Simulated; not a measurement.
# Cd in [Kr] 4d10 5s2: an all-electron calculation

Wanted: eigenvalues, radial structure and energy terms of neutral cadmium.

The numbers are computed with a radial shooting solver on a logarithmic mesh, Libxc functionals (Dirac Kohn-Sham, PBEsol, spin-unpolarised, spherical densities, point nucleus), except any that are marked as measured or tabulated.

## Step 1: Starting point

```
element       : cadmium (Z = 48)
charge        : 0
electrons     : 48
configuration : [Kr] 4d10 5s2
```

Outer shells as boxes (Hund's rule):

Cd
```
[Kr] core
4d [↑↓][↑↓][↑↓][↑↓][↑↓]
5s [↑↓]
```

## Step 2: The run

Settings of this run:

```text
Z 48
configuration [Kr] 4d10 5s2 5p0 6s0 4f0 5d0
relativity Dirac
functional pbe_sol,pbe_sol
spin unpolarised
j_filling energy
nucleus point
c 137.035999084
```

Command:

```bash
python run_ks.py task.json out
```

The same process makes all the runs of this session.

**Question.** What will this run give?

**Answer**, as computed:

| quantity | value |
| --- | --- |
| total energy | -5593.43078 hartree |
| exchange-correlation share of it | 2.72 % |
| −T/E | 1.0486 |
| highest occupied level | 5s1/2, -5.700 eV |
| most extended occupied level | 5s1/2, <r> = 2.88 bohr |
| radius at density 0.001 e/bohr³ | 4.37 bohr |
| maxima of the radial density | 4 |
| ionisation energy, NIST | 8.994 (exp.) eV |

What this shows: 5 principal shells are occupied and 4 maxima appear in the radial density; where shells overlap, one shows as a shoulder or not at all. −T/E is 1.049: with relativity the kinetic term as defined here no longer equals −E. Minus the highest eigenvalue, 5.700 eV, is 63 % of the tabulated ionisation energy (8.994 eV); the potential of a semilocal functional falls off too fast, so its top eigenvalue is too shallow. 

**Sources of the measured values.**

From NIST: ionisation energy of Cd 8.99382 eV.

Time and hardware: the run behind this took 0.21 s of wall time on one thread of Arm Neoverse N1. The host was shared with other jobs, which can slow a run.
